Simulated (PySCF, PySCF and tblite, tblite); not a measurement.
# C₈H₁₂: conformers and averaged spectra, part 2 of 2

PySCF and tblite. Atoms count from 0. Earlier steps stand in the parts before.

## 9. Couplings, conformer 1: B3LYP/pcSseg-1+pcJ-1

What the job is given:

```
{"job": {"xc": "B3LYP", "basis": {"default": "pcSseg-1", "H": "pcJ-1"}, "nuclei": ["H", "F", "P", "Si", "B"], "kind": "j"}, "charge": 0, "multiplicity": 1}
C      3.442526    -0.844792     0.465775
C      2.336763    -0.498081     0.112016
C      0.997086    -0.085042    -0.293741
C      0.013064    -1.265804    -0.291491
C     -1.382332    -0.827163    -0.719102
C     -1.901282     0.318131     0.143771
C     -0.928670     1.492648     0.148074
C      0.468637     1.064129     0.579555
H      4.423935    -1.151088     0.776042
H      1.067216     0.289844    -1.333238
H     -0.021574    -1.687586     0.728142
H      0.392687    -2.064095    -0.947919
H     -2.073350    -1.684451    -0.678933
H     -1.353315    -0.502845    -1.775289
H     -2.038000    -0.042376     1.179592
H     -2.894675     0.642915    -0.205577
H     -1.295254     2.294831     0.808498
H     -0.878240     1.926848    -0.867059
H      0.449558     0.722837     1.629274
H      1.170070     1.911819     0.538574
```

The log of the run:

```text
coarse grid: 16128 points
cycle   1  E = -311.8643981174  dE =  8.065e-01  |g| = 5.119e-01  |ddm| = 3.859e+00
cycle   2  E = -311.8441564602  dE =  2.024e-02  |g| = 5.897e-01  |ddm| = 1.067e+00
cycle   3  E = -311.9353081985  dE = -9.115e-02  |g| = 8.346e-02  |ddm| = 5.845e-01
cycle   4  E = -311.9365737164  dE = -1.266e-03  |g| = 4.041e-02  |ddm| = 1.182e-01
cycle   5  E = -311.9368481041  dE = -2.744e-04  |g| = 2.408e-02  |ddm| = 4.285e-02
cycle   6  E = -311.9369880617  dE = -1.400e-04  |g| = 4.165e-03  |ddm| = 1.931e-02
cycle   7  E = -311.9369924012  dE = -4.339e-06  |g| = 5.014e-04  |ddm| = 4.155e-03
final grid: 154128 points
cycle   8  E = -312.0066443357  dE = -6.086e-05  |g| = 5.857e-03  |ddm| = 4.571e-02
cycle   9  E = -312.0066369145  dE =  7.421e-06  |g| = 7.938e-03  |ddm| = 1.182e-02
cycle  10  E = -312.0066527638  dE = -1.585e-05  |g| = 1.593e-03  |ddm| = 7.383e-03
cycle  11  E = -312.0066533018  dE = -5.381e-07  |g| = 6.325e-04  |ddm| = 1.522e-03
cycle  12  E = -312.0066533958  dE = -9.394e-08  |g| = 1.264e-04  |ddm| = 5.804e-04
cycle  13  E = -312.0066533996  dE = -3.857e-09  |g| = 2.942e-05  |ddm| = 1.513e-04
cycle  14  E = -312.0066533998  dE = -2.179e-10  |g| = 3.241e-06  |ddm| = 3.302e-05
converged SCF energy = -312.0066533998

Indirect spin-spin couplings (Hz)
  i      j    bonds     total        FC       PSO       DSO        SD
  8 H    9 H    4     -3.905    -3.685     1.174    -1.394         -
  8 H   12 H    6     -0.206    -0.071     0.642    -0.777         -
  8 H   13 H    6     -0.165    -0.025     0.652    -0.792         -
  8 H   16 H    6     -0.207    -0.072     0.642    -0.777         -
  8 H   17 H    6     -0.165    -0.025     0.652    -0.792         -
  9 H   10 H    3     13.019    13.355     2.175    -2.511         -
  9 H   11 H    3      3.996     3.984    -0.024     0.035         -
  9 H   12 H    4     -0.526    -0.335     1.182    -1.373         -
  9 H   14 H    5     -0.252    -0.027     1.164    -1.389         -
  9 H   16 H    4     -0.528    -0.336     1.182    -1.373         -
  9 H   18 H    3     13.021    13.357     2.175    -2.511         -
  9 H   19 H    3      3.996     3.984    -0.023     0.035         -
 10 H   11 H    2    -14.983   -15.017     1.736    -1.702         -
 10 H   12 H    3      4.090     4.135     0.082    -0.128         -
 10 H   13 H    3     14.458    14.833     2.196    -2.572         -
 10 H   15 H    4     -0.561    -0.348     1.224    -1.437         -
 10 H   17 H    5     -0.243    -0.004     1.204    -1.443         -
 10 H   19 H    4     -0.543    -0.339     1.231    -1.436         -
 11 H   12 H    3      3.428     3.509     0.200    -0.281         -
 11 H   13 H    3      4.051     4.089     0.056    -0.094         -
 11 H   14 H    4     -0.582    -0.370     1.218    -1.430         -
 11 H   15 H    4      1.381     1.587     1.441    -1.647         -
 11 H   16 H    5      0.376     0.625     1.441    -1.690         -
 11 H   18 H    4     -0.543    -0.339     1.232    -1.436         -
 11 H   19 H    4      1.764     1.980     1.495    -1.711         -
 12 H   13 H    2    -15.111   -15.106     1.849    -1.854         -
 12 H   14 H    3      4.136     4.191     0.100    -0.155         -
 12 H   15 H    3      3.298     3.397     0.257    -0.356         -
 12 H   16 H    4      1.421     1.634     1.466    -1.678         -
 12 H   17 H    4     -0.572    -0.351     1.247    -1.468         -
 12 H   19 H    5      0.377     0.626     1.441    -1.690         -
 13 H   14 H    3     14.212    14.599     2.233    -2.620         -
 13 H   15 H    3      4.086     4.141     0.104    -0.158         -
 13 H   16 H    4     -0.572    -0.351     1.247    -1.468         -
 13 H   18 H    5     -0.244    -0.004     1.203    -1.443         -
 14 H   15 H    2    -14.869   -14.859     1.871    -1.881         -
 14 H   16 H    3      4.134     4.189     0.100    -0.155         -
 14 H   17 H    3     14.210    14.597     2.233    -2.620         -
 14 H   19 H    4     -0.580    -0.368     1.218    -1.430         -
 15 H   16 H    3      3.300     3.398     0.257    -0.356         -
 15 H   17 H    3      4.086     4.140     0.104    -0.158         -
 15 H   18 H    4     -0.558    -0.345     1.224    -1.437         -
 15 H   19 H    4      1.385     1.590     1.441    -1.647         -
 16 H   17 H    2    -15.104   -15.099     1.849    -1.854         -
 16 H   18 H    3      4.088     4.133     0.082    -0.127         -
 16 H   19 H    3      3.430     3.510     0.200    -0.280         -
 17 H   18 H    3     14.460    14.835     2.197    -2.572         -
 17 H   19 H    3      4.050     4.087     0.057    -0.095         -
 18 H   19 H    2    -14.989   -15.023     1.736    -1.701         -
```

Run time: 52 s. Hardware: 1 thread of Arm Neoverse V1, shared host; peak memory 1.1 GiB.

In short: HOMO -7.30 eV, LUMO 0.95 eV; dipole 0.92 D.

## 10. Couplings, conformer 2: B3LYP/pcSseg-1+pcJ-1

What the job is given:

```
{"job": {"xc": "B3LYP", "basis": {"default": "pcSseg-1", "H": "pcJ-1"}, "nuclei": ["H", "F", "P", "Si", "B"], "kind": "j"}, "charge": 0, "multiplicity": 1}
C      2.852618    -0.403047     0.849413
C      1.978355    -0.083655     0.073253
C      0.911520     0.297543    -0.852799
C      0.003442    -0.900352    -1.185033
C     -0.826996    -1.331726     0.017839
C     -1.644345    -0.171326     0.577708
C     -0.759690     1.026075     0.911291
C      0.070383     1.458380    -0.291474
H      3.633439    -0.682956     1.531526
H      1.397672     0.636606    -1.784320
H      0.612207    -1.737128    -1.561074
H     -0.667062    -0.595925    -2.007836
H     -0.150414    -1.715532     0.801475
H     -1.487185    -2.168241    -0.262616
H     -2.204856    -0.493507     1.470113
H     -2.400101     0.133514    -0.169652
H     -0.079710     0.760243     1.739575
H     -1.371930     1.870220     1.267484
H      0.726853     2.303082    -0.031285
H     -0.599347     1.808413    -1.096625
```

The log of the run:

```text
coarse grid: 16128 points
cycle   1  E = -311.8611898624  dE =  8.046e-01  |g| = 5.187e-01  |ddm| = 3.802e+00
cycle   2  E = -311.8330439529  dE =  2.815e-02  |g| = 6.210e-01  |ddm| = 1.086e+00
cycle   3  E = -311.9334823139  dE = -1.004e-01  |g| = 9.370e-02  |ddm| = 6.715e-01
cycle   4  E = -311.9347076054  dE = -1.225e-03  |g| = 5.711e-02  |ddm| = 1.309e-01
cycle   5  E = -311.9354096163  dE = -7.020e-04  |g| = 2.148e-02  |ddm| = 4.954e-02
cycle   6  E = -311.9355211528  dE = -1.115e-04  |g| = 4.193e-03  |ddm| = 1.874e-02
cycle   7  E = -311.9355257264  dE = -4.574e-06  |g| = 4.784e-04  |ddm| = 4.925e-03
final grid: 154128 points
cycle   8  E = -312.0056404571  dE = -5.575e-05  |g| = 6.179e-03  |ddm| = 4.702e-02
cycle   9  E = -312.0056325734  dE =  7.884e-06  |g| = 8.327e-03  |ddm| = 1.335e-02
cycle  10  E = -312.0056499867  dE = -1.741e-05  |g| = 1.413e-03  |ddm| = 8.636e-03
cycle  11  E = -312.0056503757  dE = -3.890e-07  |g| = 6.501e-04  |ddm| = 1.439e-03
cycle  12  E = -312.0056504768  dE = -1.012e-07  |g| = 1.188e-04  |ddm| = 5.293e-04
cycle  13  E = -312.0056504802  dE = -3.391e-09  |g| = 3.079e-05  |ddm| = 1.513e-04
cycle  14  E = -312.0056504805  dE = -2.476e-10  |g| = 3.016e-06  |ddm| = 4.003e-05
converged SCF energy = -312.0056504805

Indirect spin-spin couplings (Hz)
  i      j    bonds     total        FC       PSO       DSO        SD
  8 H    9 H    4     -4.119    -3.892     1.199    -1.426         -
  8 H   11 H    5     -0.381    -0.160     1.072    -1.293         -
  8 H   12 H    6     -0.154    -0.065    -0.101     0.011         -
  8 H   13 H    6     -0.196    -0.034     0.684    -0.847         -
  8 H   15 H    7     -0.204    -0.029     0.836    -1.011         -
  8 H   16 H    6     -0.154    -0.064    -0.101     0.012         -
  8 H   17 H    6     -0.196    -0.033     0.684    -0.847         -
  8 H   19 H    5     -0.379    -0.158     1.072    -1.293         -
  9 H   10 H    3      3.069     3.100     0.127    -0.158         -
  9 H   11 H    3      4.996     4.946    -0.221     0.270         -
  9 H   12 H    4     -0.809    -0.579     1.319    -1.549         -
  9 H   13 H    4      0.740     0.933     1.427    -1.620         -
  9 H   14 H    5      0.492     0.739     1.444    -1.691         -
  9 H   16 H    4     -0.807    -0.577     1.319    -1.548         -
  9 H   17 H    4      0.740     0.933     1.427    -1.620         -
  9 H   18 H    3      3.076     3.107     0.127    -0.157         -
  9 H   19 H    3      4.988     4.939    -0.220     0.269         -
 10 H   11 H    2    -14.442   -14.448     1.807    -1.801         -
 10 H   12 H    3      4.001     4.023    -0.008    -0.014         -
 10 H   13 H    3      3.438     3.510     0.173    -0.245         -
 10 H   14 H    4      1.394     1.600     1.443    -1.649         -
 10 H   15 H    4     -0.584    -0.373     1.211    -1.421         -
 10 H   17 H    5      0.472     0.722     1.455    -1.705         -
 10 H   18 H    4      1.923     2.140     1.506    -1.723         -
 10 H   19 H    4     -0.271    -0.074     1.210    -1.407         -
 11 H   12 H    3     14.656    15.028     2.182    -2.554         -
 11 H   13 H    3      3.955     4.009     0.100    -0.154         -
 11 H   14 H    4     -0.563    -0.343     1.234    -1.453         -
 11 H   16 H    5     -0.256    -0.012     1.196    -1.441         -
 11 H   18 H    4     -0.272    -0.075     1.209    -1.406         -
 12 H   13 H    2    -15.101   -15.114     1.800    -1.787         -
 12 H   14 H    3      4.209     4.248     0.040    -0.080         -
 12 H   15 H    3     14.451    14.823     2.190    -2.562         -
 12 H   17 H    4     -0.615    -0.402     1.216    -1.429         -
 12 H   19 H    5     -0.256    -0.011     1.196    -1.441         -
 13 H   14 H    3      3.262     3.359     0.237    -0.335         -
 13 H   15 H    3      4.207     4.258     0.075    -0.126         -
 13 H   16 H    4     -0.615    -0.402     1.216    -1.429         -
 13 H   17 H    4      1.249     1.460     1.451    -1.663         -
 13 H   18 H    5      0.470     0.720     1.455    -1.706         -
 14 H   15 H    2    -14.765   -14.761     1.846    -1.851         -
 14 H   16 H    3      4.210     4.249     0.041    -0.080         -
 14 H   17 H    3      3.261     3.359     0.238    -0.335         -
 14 H   18 H    4      1.396     1.602     1.443    -1.649         -
 14 H   19 H    4     -0.564    -0.344     1.234    -1.454         -
 15 H   16 H    3     14.448    14.820     2.190    -2.562         -
 15 H   17 H    3      4.210     4.260     0.075    -0.125         -
 15 H   18 H    4     -0.585    -0.374     1.210    -1.421         -
 16 H   17 H    2    -15.086   -15.099     1.802    -1.789         -
 16 H   18 H    3      3.992     4.014    -0.006    -0.016         -
 16 H   19 H    3     14.655    15.027     2.182    -2.554         -
 17 H   18 H    3      3.444     3.516     0.173    -0.245         -
 17 H   19 H    3      3.951     4.006     0.100    -0.154         -
 18 H   19 H    2    -14.443   -14.448     1.806    -1.801         -
```

It took 53 s on 1 thread of Arm Neoverse V1, shared host; peak memory 1.2 GiB.

This run: HOMO -7.30 eV, LUMO 0.75 eV; dipole 0.66 D.

## 11. Averages: properties at PBE0/pcSseg-1 in chloroform

What the job is given:

```
{"job": {"study": "conf", "smiles": "C#CC1CCCCC1", "search": {"seed": 4169, "n_embed": 90, "ff_keep": 14, "window": 3.0, "nmax": 8, "temps": [220, 260, 298.15, 340, 380], "t_ref": 298.15, "order": 0.002, "geom": true}, "level": {"nmr": {"xc": "PBE0", "basis": "pcSseg-1", "solvent": "chloroform"}, "sp": {"xc": "CAM-B3LYP", "basis": "def2-SVPD", "solvent": "chloroform"}, "j": {"xc": "B3LYP", "basis": {"default": "pcSseg-1", "H": "pcJ-1"}, "nuclei": ["H", "F", "P", "Si", "B"], "top": 4}}, "kind": "conf"}, "charge": 0, "multiplicity": 1}
C      3.442526    -0.844792     0.465775
C      2.336763    -0.498081     0.112016
C      0.997086    -0.085042    -0.293741
C      0.013064    -1.265804    -0.291491
C     -1.382332    -0.827163    -0.719102
C     -1.901282     0.318131     0.143771
C     -0.928670     1.492648     0.148074
C      0.468637     1.064129     0.579555
H      4.423935    -1.151088     0.776042
H      1.067216     0.289844    -1.333238
H     -0.021574    -1.687586     0.728142
H      0.392687    -2.064095    -0.947919
H     -2.073350    -1.684451    -0.678933
H     -1.353315    -0.502845    -1.775289
H     -2.038000    -0.042376     1.179592
H     -2.894675     0.642915    -0.205577
H     -1.295254     2.294831     0.808498
H     -0.878240     1.926848    -0.867059
H      0.449558     0.722837     1.629274
H      1.170070     1.911819     0.538574
```

The log of the run:

```text
conformer  sym    E(xTB)   E(DFT)   G(298.15 K)  weight  dipole/D
    1     Cs      0.000    0.000    0.000   0.7531    1.218
    2     Cs      0.064    0.532    0.661   0.2469    0.996

mean shielding (ppm) by class
class atoms           220 K      260 K   298.15 K      340 K      380 K
  0 C  0            110.378    110.307    110.254    110.206    110.169
  1 C  1             90.665     90.694     90.717     90.736     90.752
  2 C  2            154.832    154.894    154.942    154.984    155.017
  3 C  3,7           149.82    149.878    149.923    149.962    149.992
  4 C  4,6          157.479     157.61     157.71    157.799    157.868
  5 C  5            156.905    156.879    156.859    156.841    156.827
  6 H  8             29.088     29.086     29.084     29.083     29.082
  7 H  9             29.073     29.053     29.038     29.024     29.013
  8 H  10,18         29.994     29.978     29.966     29.955     29.946
  9 H  11,19         29.532     29.546     29.557     29.567     29.574
 10 H  12,16         29.615     29.612      29.61     29.608     29.607
 11 H  13,17         30.051     30.044     30.038     30.034      30.03
 12 H  14            30.063     30.047     30.035     30.024     30.016
 13 H  15            29.821     29.834     29.844     29.852     29.859
```

The search (ETKDG and KDG, MMFF94s, GFN2-xTB) embedded 90 structures, kept 4 distinct ones after the force field and 2 after xTB; 2 were carried on (window 3.0 kcal/mol at the search's own energies). Energies: CAM-B3LYP/def2-SVPD in chloroform with D3(BJ).

Conformer by conformer (298 K):

| no. | group | mirror pair | ΔE xTB | ΔE DFT | ΔG | weight (%) | μ (D) | A, B, C (GHz) |
| --- | --- | --- | --- | --- | --- | --- | --- | --- |
| 1 | Cs | no | 0.00 | 0.00 | 0.00 | 75.3 | 1.22 | 4.27, 1.39, 1.12 |
| 2 | Cs | no | 0.06 | 0.53 | 0.66 | 24.7 | 1.00 | 3.01, 1.73, 1.54 |

Energies in kcal/mol. ΔG holds xTB vibrations and rotation, symmetry numbers and mirror pairs.

Weights (%) by temperature:

| no. | 220 K | 260 K | 298 K | 340 K | 380 K |
| --- | --- | --- | --- | --- | --- |
| 1 | 81.0 | 77.8 | 75.3 | 73.1 | 71.4 |
| 2 | 19.0 | 22.2 | 24.7 | 26.9 | 28.6 |

Other ways of weighting, at the same temperature:

| scheme | 1 | 2 | mean μ (D) |
| --- | --- | --- | --- |
| DFT free energy | 75 | 25 | 1.16 |
| DFT energy, symmetry counted | 71 | 29 | 1.15 |
| DFT energy alone | 71 | 29 | 1.15 |
| xTB energy, symmetry counted | 53 | 47 | 1.11 |
| xTB free energy | 58 | 42 | 1.12 |
| lowest conformer only | 100 | 0 | 1.22 |
| equal weights | 50 | 50 | 1.11 |
| conformers found from three starts alone | 0 | 100 | 1.00 |

Shifts against references run at the same level (¹H TMS 31.25, ¹³C TMS 185.2 ppm of shielding), by class of atoms, at 298 K:

| atoms | environment | no. 1 | no. 2 | average | measured |
| --- | --- | --- | --- | --- | --- |
| C1 | alkyne carbon | 94.7 | 93.8 | 94.4 | 88.7 |
| C0 | terminal alkyne carbon | 74.4 | 76.6 | 74.9 | 68.3 |
| C3, C7 | sp3 CH2 in a ring | 35.7 | 33.9 | 35.2 | – |
| C2 | propargylic sp3 CH | 30.7 | 28.8 | 30.2 | – |
| C5 | sp3 CH2 in a ring | 28.1 | 28.9 | 28.3 | – |
| C4, C6 | sp3 CH2 in a ring | 28.5 | 24.4 | 27.5 | – |
| H9 | hydrogen on a propargylic sp3 CH | 2.05 | 2.68 | 2.21 | – |
| H8 | hydrogen on a terminal alkyne carbon | 2.15 | 2.21 | 2.16 | – |
| H11, H19 | hydrogen on an sp3 CH2 in a ring | 1.80 | 1.36 | 1.69 | – |
| H12, H16 | hydrogen on an sp3 CH2 in a ring | 1.61 | 1.71 | 1.64 | – |
| H15 | hydrogen on an sp3 CH2 in a ring | 1.50 | 1.10 | 1.40 | – |
| H10, H18 | hydrogen on an sp3 CH2 in a ring | 1.16 | 1.66 | 1.28 | – |
| H14 | hydrogen on an sp3 CH2 in a ring | 1.09 | 1.59 | 1.21 | – |
| H13, H17 | hydrogen on an sp3 CH2 in a ring | 1.15 | 1.38 | 1.21 | – |

Measured: solution, not stated per compound (mostly CDCl3 or CCl4); Pretsch, Buehlmann, Badertscher, Structure Determination of Organic Compounds, 4th ed. (2009).

Couplings (Hz, B3LYP/pcSseg-1+pcJ-1; one pair named for each class, the eight largest averages at most for each number of bonds), from conformers that hold 100 % of the weight:

| pair | bonds | no. 1 | no. 2 | average |
| --- | --- | --- | --- | --- |
| H12–H13 | 2 | -15.1 | -15.1 | -15.1 |
| H10–H11 | 2 | -15.0 | -14.4 | -14.8 |
| H14–H15 | 2 | -14.9 | -14.8 | -14.8 |
| H10–H13 | 3 | 14.5 | 3.4 | 11.7 |
| H13–H14 | 3 | 14.2 | 3.3 | 11.5 |
| H9–H10 | 3 | 13.0 | 3.1 | 10.6 |
| H11–H12 | 3 | 3.4 | 14.7 | 6.2 |
| H12–H15 | 3 | 3.3 | 14.4 | 6.0 |
| H9–H11 | 3 | 4.0 | 5.0 | 4.2 |
| H12–H14 | 3 | 4.1 | 4.2 | 4.2 |
| H13–H15 | 3 | 4.1 | 4.2 | 4.1 |
| H8–H9 | 4 | -3.9 | -4.1 | -4.0 |
| H11–H19 | 4 | 1.8 | 0.0 | 1.3 |
| H12–H16 | 4 | 1.4 | 0.0 | 1.1 |
| H11–H15 | 4 | 1.4 | 0.0 | 1.0 |
| H9–H12 | 4 | -0.5 | -0.8 | -0.6 |
| H11–H14 | 4 | -0.6 | -0.6 | -0.6 |
| H12–H17 | 4 | -0.6 | -0.6 | -0.6 |
| H10–H15 | 4 | -0.6 | -0.6 | -0.6 |

Effective distances for nuclear Overhauser effects, ⟨r⁻⁶⟩^(−1/6) as a mean over all pairs of two classes, so longer than the nearest pair where a class holds remote atoms (Å): H14···H15 1.77; H10···H11 1.98; H12···H13 1.98; H9···H11 2.46; H12···H14 2.48; H13···H15 2.48; H12···H15 2.59; H9···H13 2.70.

## 12. What came out

This closing draws on all 2 parts.

| quantity | value |
| --- | --- |
| conformers | 2; the first in weight is no. 1 (Cs), 75 % at 298 K |
| root-mean-square dipole | 1.17 D |
| averaged ¹³C shifts (PBE0/pcSseg-1 in chloroform) | 94.4, 74.9, 35.2, 30.2, 28.3, 27.5 ppm |
| averaged ¹H shifts (PBE0/pcSseg-1 in chloroform) | 2.21, 2.16, 1.69, 1.64, 1.40, 1.28, 1.21, 1.21 ppm |

What this shows: Conformer 1 leads with 75 % at 298 K, and its share goes from 81 % at 220 K to 71 % at 380 K. Among conformers over 5 %, H9 differs by 0.63 ppm, while the average moves by 0.06 ppm from 220 to 380 K. Against 2 measured ¹³C shifts the average misses by 6.2 ppm, the leading conformer alone by 6.0 ppm. Vibration is missing from the shifts, so part of that gap is not the functional's. Among vicinal couplings, H11–H12 differs most between the conformers listed (3.4 for no. 1, 14.7 for no. 2; average 6.2 Hz).
